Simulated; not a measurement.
# Ga3Se (Pm-3m): equation of state

Aim: energy against volume of Ga3Se in PBEsol, for its equilibrium volume and stiffness.

Everything below comes from runs of the program. Logs are shortened: lines on timing, memory, paths and dates and some standing lists are left out, and cuts for length are marked.

## 1. The crystal as given

It takes space group Pm-3m (No. 221, cubic). The conventional cell has a = 4.432 Å, b = 4.432 Å, c = 4.432 Å, α = 90.00°, β = 90.00°, γ = 90.00°. Se (site symmetry m-3m) is surrounded by 12 Ga at 3.13 Å. Around Ga (site symmetry 4/mmm) lie 4 Se at 3.13 Å and 8 Ga at 3.13 Å.

The cell comes from a database or a generator and needn't be the stable form of this composition.

## 2. Single point, PBEsol, 20.46 Å³/atom (volume scaled by 0.94)

input.yaml reads:

```yaml
crystal:
  lattice:
    - [4.3419811414, 0.0, 0.0]
    - [0.0, 4.3419811414, 0.0]
    - [0.0, 0.0, 4.3419811414]
  atoms:
    - { symbol: Se, position: [0.0, 0.0, 0.0] }
    - { symbol: Ga, position: [0.5, 0.5, 0.0] }
    - { symbol: Ga, position: [0.5, 0.0, 0.5] }
    - { symbol: Ga, position: [0.0, 0.5, 0.5] }
hamiltonian:
  xc: pbesol
  pseudopotentials: { kind: paw }
kpoints:
  mp_grid: { grid: [6, 6, 6] }
scf:
  occupations: { method: fermi_dirac, width: 0.05 }
output:
  forces: true
  stress: true
  eigenvalues: true
```

Potentials or basis: built-in PAW.

Command:

```console
$ dft run input.yaml --threads 2 --pin off --max-ram 5632MiB --backend cpu --events-out ev --progress --plain --runs-dir out
```

The program printed:

```text
Warning: RAYON_NUM_THREADS=2 ignored (pool sized by the plan → 2); use --threads N
Engine: dft, x86_64-unknown-linux-gnu
Pseudopotentials: kind: paw
Pseudopotential: Se, paw, valence charge 16, recommended cutoff 420 eV (normal), Se.paw
Pseudopotential: Ga, paw, valence charge 13, recommended cutoff 420 eV (normal), Ga.paw
Functional definition: PBEsol
  exchange = pbesol_x
  correlation = pbesol_c
Crystal: 4 atoms, lattice volume = 81.859 Å³
Basis set: ecut = 420 eV, 1575 PW (Γ), exchange–correlation on 60×60×60 points (8 copies of the dense FFT grid, shifted against one another)
Bands: 33, of which v1, the nominal top of the filled ones, is band 28 counted from 1 (27 counted from 0)
Symmetry: 48 space group operations
Space group: Pm-3m (ITA 221), of the structure as read, at distance tolerance 4.3e-5 Å
k-points: 20 of 216
Non-local potential: Se, projectors of the file, l = 0: 2, l = 1: 2, l = 2: 3, l = 3: 1
Non-local potential: Ga, projectors of the file, l = 0: 2, l = 1: 2, l = 2: 3, l = 3: 1
PAW form: soft (Blöchl's): semilocal exchange-correlation on the pseudo side does not see the compensation charge
PAW frozen core: Se, regenerated for the run's functional, and the local potential with it (the file was generated under x = pbe(κ = 0.804, μ = 0.2195149727645171), c = pbe(β = 0.06672455060314922))
PAW frozen core: Ga, regenerated for the run's functional, and the local potential with it (the file was generated under x = pbe(κ = 0.804, μ = 0.2195149727645171), c = pbe(β = 0.06672455060314922))
PAW one-centre angular grid: Se, 590 points (default); XC on 64 Gauss nodes
PAW one-centre angular grid: Ga, 590 points (default); XC on 64 Gauss nodes
Initial density: superposition of atomic densities (neutral atoms: chi_scale 0, normalization atom), corrected by the library's trained network
Initial wavefunctions: pseudopotential atomic-orbital guess
Functional: x = pbesol(κ = 0.804, μ = 0.12345679012345678), c = pbesol(β = 0.046)
SCF iter   1: F=—  HF=-16653.933071 eV  |F-HF|=—  |Δ(HF+E_count)|=         —  Δρ=2.11e-3  dr2=3.97e-3  ethr=1.77e-3  ⟨swp⟩=6.5  Hψ=2484  notcnv=0
preconditioner: auto → Resta (q_TF=auto, 2.553 Å⁻¹)  ε∞=4.6  [insulator: Δε(μ)=0.176 eV  Ē_g=14.439 eV  σ=0.050 eV  W_gap=0.70  n_scr=26 (ndim 8)  ℏωp=27.5 eV  f_vac=0.000  D(μ)=1.10/eV (n_scr^D=6)  ε∞_Penn≈4.6]
SCF iter   2: F=—  HF=-16653.930253 eV  |F-HF|=—  |Δ(HF+E_count)|=   2.82e-3  Δρ=7.18e-4  dr2=3.74e-4  ethr=7.23e-6  ⟨swp⟩=2.1  Hψ=1331  notcnv=0
SCF iter   3: F=—  HF=-16653.930204 eV  |F-HF|=—  |Δ(HF+E_count)|=   4.83e-5  Δρ=3.82e-4  dr2=9.52e-5  ethr=6.80e-7  ⟨swp⟩=1.8  Hψ=791  notcnv=0
SCF iter   4: F=—  HF=-16653.930156 eV  |F-HF|=—  |Δ(HF+E_count)|=   4.82e-5  Δρ=9.61e-5  dr2=5.72e-6  ethr=1.73e-7  ⟨swp⟩=2.0  Hψ=1100  notcnv=0
SCF iter   5: F=—  HF=-16653.930155 eV  |F-HF|=—  |Δ(HF+E_count)|=   1.55e-6  Δρ=3.03e-5  dr2=8.77e-7  ethr=1.04e-8  ⟨swp⟩=2.0  Hψ=1200  notcnv=0
SCF iter   6: F=-16653.930155 eV  HF=-16653.930155 eV  |F-HF|=1.03e-8  |Δ(HF+E_count)|=   5.56e-8  Δρ=1.17e-5  dr2=8.37e-8  ethr=1.82e-10  ⟨swp⟩=4.5  Hψ=3045  notcnv=0
SCF 1 converged in 6 iterations: F = -16653.930155 eV  dr2 = 8.37e-8
SCF converged after 6 iterations
Free energy (F): -16653.930155 eV
Harris-Foulkes:  -16653.930155 eV  (|F-HF|=1.03e-8)
Internal energy: -16653.920325 eV  (E = F + TS)
E sigma→0 (E₀):  -16653.925240 eV
Entropy (-TS):   -0.009830 eV (-2.457 meV/atom)
Fermi energy:    9.316850 eV
--- Per-component energies (eV) ---
  E_band       = -492.536254
  E_kinetic    = 460.135647
  E_local      = -7648.801847  (includes V_loc(G=0)·N_el)
  E_nonlocal   = 674.992405
  E_hartree    = 3642.355513
  E_xc         = -310.093265
  E_vxc        = -272.817082  (∫ρ·V_xc dr)
  E_paw        = -7701.428304  (= ΣΔE_a)
  E_vpaw       = -990.753814  (= ΣTr[D̂ρ^β])
  E_aug_tail   = -0.000820  (compensation charges beyond the density's cutoff)
  E_ewald      = -5774.677036
  E_core_change = 3.597384  (= ΣΔE_core)
  E_smearing   = -0.009830  (= −TS)
  E_closure    = -0.000000  (closes the sum)
  Σ components = -16653.930155   (vs F -16653.930155, Δ=0.00e0)
--- Forces (eV/Å), atoms counted from 1 ---
  atom   1  Se     0.00000000     0.00000000     0.00000000
  atom   2  Ga     0.00000000    -0.00000000     0.00000000
  atom   3  Ga     0.00000000    -0.00000000     0.00000000
  atom   4  Ga     0.00000000     0.00000000     0.00000000
  max |Σ_I F_I| component: 5.50e-29 eV/Å
--- Stress (GPa, compression-positive) ---
       -1.238175       0.000000       0.000000
        0.000000      -1.238175       0.000000
       -0.000000       0.000000      -1.238175
  P = ⅓ Tr σ = -1.2382 GPa (-12.382 kbar)
--- Band table (eV; the first three rows and the last of 20) ---
  k-point 0: bands = ["-38.7312", "-38.7312", "-38.7311", "-38.7311", "-38.7311", "-5.7240", "-5.6781", "-5.6781", "-5.6781", "-5.6171", "-5.6171", "-5.5239", "-5.5239", "-5.5239", "-5.4521", "-5.4521", "-5.4369", "-5.3907", "-5.3907", "-5.3907", "-4.4946", "1.7344", "5.3258", "5.3258", "5.3258", "6.5697", "6.5697", "11.0117", "11.0117", "11.0117", "13.8717", "13.8717", "13.8717"]
  k-point 1: bands = ["-38.7312", "-38.7312", "-38.7311", "-38.7311", "-38.7311", "-5.7010", "-5.6743", "-5.6623", "-5.6623", "-5.6146", "-5.6053", "-5.5275", "-5.5257", "-5.5257", "-5.4632", "-5.4518", "-5.4457", "-5.4109", "-5.4109", "-5.3907", "-4.4037", "1.4533", "4.4811", "5.5125", "5.5125", "6.7209", "7.9419", "10.5853", "10.6166", "10.6166", "12.5893", "13.3393", "13.3393"]
  k-point 2: bands = ["-38.7312", "-38.7311", "-38.7311", "-38.7311", "-38.7311", "-5.6661", "-5.6464", "-5.6195", "-5.6195", "-5.6077", "-5.5760", "-5.5353", "-5.5297", "-5.5297", "-5.4987", "-5.4698", "-5.4619", "-5.4619", "-5.4507", "-5.3907", "-4.1932", "0.7923", "4.0668", "5.9923", "5.9923", "7.1065", "8.4851", "9.5700", "9.5700", "11.0384", "11.5493", "13.3827", "13.3827"]
  k-point 19: bands = ["-38.7312", "-38.7312", "-38.7312", "-38.7311", "-38.7311", "-5.7912", "-5.6192", "-5.6192", "-5.6192", "-5.6025", "-5.6025", "-5.6025", "-5.5008", "-5.5008", "-5.4831", "-5.4831", "-5.4831", "-5.4197", "-5.4197", "-5.4197", "-3.3266", "4.0919", "4.0919", "4.0919", "4.1891", "4.1891", "4.1891", "5.5760", "13.5718", "13.5718", "13.5718", "18.3359", "18.3359"]
```

Run time: 1.6 s. Hardware: 2 threads of AMD EPYC 7R13 (Zen 3), shared host; peak memory 0.41 GiB.

Results:

- Free energy: -16653.9302 eV
- Pressure: -1.2 GPa
- Band gap on the k mesh: none (metal or under the smearing width)

Caveat: the PAW data sets come from PBE, with cores solved anew for the run's functional, which leaves a small shift of forces and pressure.

## 3. Single point, PBEsol, 20.90 Å³/atom (volume scaled by 0.96)

input.yaml, as its differences from that of step 2:

```diff
@@ -2,5 +2,5 @@
   lattice:
-    - [4.3419811414, 0.0, 0.0]
-    - [0.0, 4.3419811414, 0.0]
-    - [0.0, 0.0, 4.3419811414]
+    - [4.3725594808, 0.0, 0.0]
+    - [0.0, 4.3725594808, 0.0]
+    - [0.0, 0.0, 4.3725594808]
   atoms:
```

Potentials or basis: built-in PAW.

Command:

```console
$ dft run input.yaml --threads 2 --pin off --max-ram 5632MiB --backend cpu --events-out ev --progress --plain --runs-dir out
```

Run time: 1.6 s. Hardware: 2 threads of AMD EPYC 7R13 (Zen 3), shared host; peak memory 0.41 GiB.

The run converged. Its results:

| Quantity | Value |
| --- | --- |
| Free energy | -16653.9117 eV |
| Pressure | -2.1 GPa |
| Band gap on the k mesh | none (metal or under the smearing width) |

Caveat: the PAW data sets come from PBE, with cores solved anew for the run's functional, which leaves a small shift of forces and pressure.

## 4. Single point, PBEsol, 21.34 Å³/atom (volume scaled by 0.98)

input.yaml, as its differences from that of step 3:

```diff
@@ -2,5 +2,5 @@
   lattice:
-    - [4.3725594808, 0.0, 0.0]
-    - [0.0, 4.3725594808, 0.0]
-    - [0.0, 0.0, 4.3725594808]
+    - [4.4027160164, 0.0, 0.0]
+    - [0.0, 4.4027160164, 0.0]
+    - [0.0, 0.0, 4.4027160164]
   atoms:
@@ -21 +21,5 @@
   eigenvalues: true
+  write_density: true
+  write_potential: true
+  elf: true
+  volumetric_format: npy
```

Command:

```console
$ dft run input.yaml --threads 2 --pin off --max-ram 5632MiB --backend cpu --events-out ev --progress --plain --runs-dir out
```

Run time: 2.6 s. Hardware: 2 threads of AMD EPYC 7R13 (Zen 3), shared host; peak memory 0.43 GiB.

Results (log left out):

* Free energy: -16653.8841 eV
* Pressure: -2.9 GPa
* Band gap on the k mesh: none (metal or under the smearing width)

Caveat: the PAW data sets come from PBE, with cores solved anew for the run's functional, which leaves a small shift of forces and pressure.

## 5. Single point, PBEsol, 21.77 Å³/atom

input.yaml, as its differences from that of step 4:

```diff
@@ -2,5 +2,5 @@
   lattice:
-    - [4.4027160164, 0.0, 0.0]
-    - [0.0, 4.4027160164, 0.0]
-    - [0.0, 0.0, 4.4027160164]
+    - [4.432465, 0.0, 0.0]
+    - [0.0, 4.432465, 0.0]
+    - [0.0, 0.0, 4.432465]
   atoms:
```

Command:

```console
$ dft run input.yaml --threads 2 --pin off --max-ram 5632MiB --backend cpu --events-out ev --progress --plain --runs-dir out
```

Run time: 2.5 s. Hardware: 2 threads of AMD EPYC 7R13 (Zen 3), shared host; peak memory 0.43 GiB.

Results (log left out):

```yaml
Free_energy: -16653.8485 eV
Pressure: -3.6 GPa
Band_gap_on_the_k_mesh: none (metal or under the smearing width)
```

Caveat: the PAW data sets come from PBE, with cores solved anew for the run's functional, which leaves a small shift of forces and pressure.

## 6. Single point, PBEsol, 22.21 Å³/atom (volume scaled by 1.02)

input.yaml, as its differences from that of step 5:

```diff
@@ -2,5 +2,5 @@
   lattice:
-    - [4.432465, 0.0, 0.0]
-    - [0.0, 4.432465, 0.0]
-    - [0.0, 0.0, 4.432465]
+    - [4.4618199283, 0.0, 0.0]
+    - [0.0, 4.4618199283, 0.0]
+    - [0.0, 0.0, 4.4618199283]
   atoms:
```

Potentials or basis: built-in PAW.

Command:

```console
$ dft run input.yaml --threads 2 --pin off --max-ram 5632MiB --backend cpu --events-out ev --progress --plain --runs-dir out
```

Run time: 2.1 s. Hardware: 2 threads of AMD EPYC 7R13 (Zen 3), shared host; peak memory 0.43 GiB.

It converged, with:

| Quantity | Value |
| --- | --- |
| Free energy | -16653.8059 eV |
| Pressure | -4.2 GPa |
| Band gap on the k mesh | none (metal or under the smearing width) |

Caveat: the PAW data sets come from PBE, with cores solved anew for the run's functional, which leaves a small shift of forces and pressure.

## 7. Single point, PBEsol, 22.64 Å³/atom (volume scaled by 1.04)

input.yaml, as its differences from that of step 6:

```diff
@@ -2,5 +2,5 @@
   lattice:
-    - [4.4618199283, 0.0, 0.0]
-    - [0.0, 4.4618199283, 0.0]
-    - [0.0, 0.0, 4.4618199283]
+    - [4.4907935969, 0.0, 0.0]
+    - [0.0, 4.4907935969, 0.0]
+    - [0.0, 0.0, 4.4907935969]
   atoms:
@@ -21,5 +21 @@
   eigenvalues: true
-  write_density: true
-  write_potential: true
-  elf: true
-  volumetric_format: npy
```

Command:

```console
$ dft run input.yaml --threads 2 --pin off --max-ram 5632MiB --backend cpu --events-out ev --progress --plain --runs-dir out
```

Run time: 2.4 s. Hardware: 2 threads of AMD EPYC 7R13 (Zen 3), shared host; peak memory 0.42 GiB.

It converged, with:

* Free energy: -16653.7572 eV
* Pressure: -4.7 GPa
* Band gap on the k mesh: none (metal or under the smearing width)

Caveat: the PAW data sets come from PBE, with cores solved anew for the run's functional, which leaves a small shift of forces and pressure.

## 8. Single point, PBEsol, 23.08 Å³/atom (volume scaled by 1.06)

input.yaml, as its differences from that of step 7:

```diff
@@ -2,5 +2,5 @@
   lattice:
-    - [4.4907935969, 0.0, 0.0]
-    - [0.0, 4.4907935969, 0.0]
-    - [0.0, 0.0, 4.4907935969]
+    - [4.5193981489, 0.0, 0.0]
+    - [0.0, 4.5193981489, 0.0]
+    - [0.0, 0.0, 4.5193981489]
   atoms:
```

Command:

```console
$ dft run input.yaml --threads 2 --pin off --max-ram 5632MiB --backend cpu --events-out ev --progress --plain --runs-dir out
```

Wall time 2.1 s (2 threads of AMD EPYC 7R13 (Zen 3), shared host); peak memory 0.42 GiB.

The run converged. Its results:

```
Free energy            : -16653.7031 eV
Pressure               : -5.2 GPa
Band gap on the k mesh : none (metal or under the smearing width)
```

Caveat: the PAW data sets come from PBE, with cores solved anew for the run's functional, which leaves a small shift of forces and pressure.

## 9. Equation of state, PBEsol

Potentials or basis: built-in PAW.

This step only gathers the single runs of the series.

What came out:

| Item | Value |
| --- | --- |
| Equilibrium volume | 19.94 Å³/atom (rough: see the caveat) |
| Bulk modulus | 51 GPa (rough) |

Energy against volume, from the lowest point:
| volume (Å³/atom) | energy (meV/atom) |
| --- | --- |
| 20.465 | 0.00 |
| 20.900 | 4.62 |
| 21.335 | 11.52 |
| 21.771 | 20.41 |
| 22.206 | 31.06 |
| 22.642 | 43.24 |
| 23.077 | 56.75 |

Caveat: the minimum lies near or beyond the end of the volumes run.
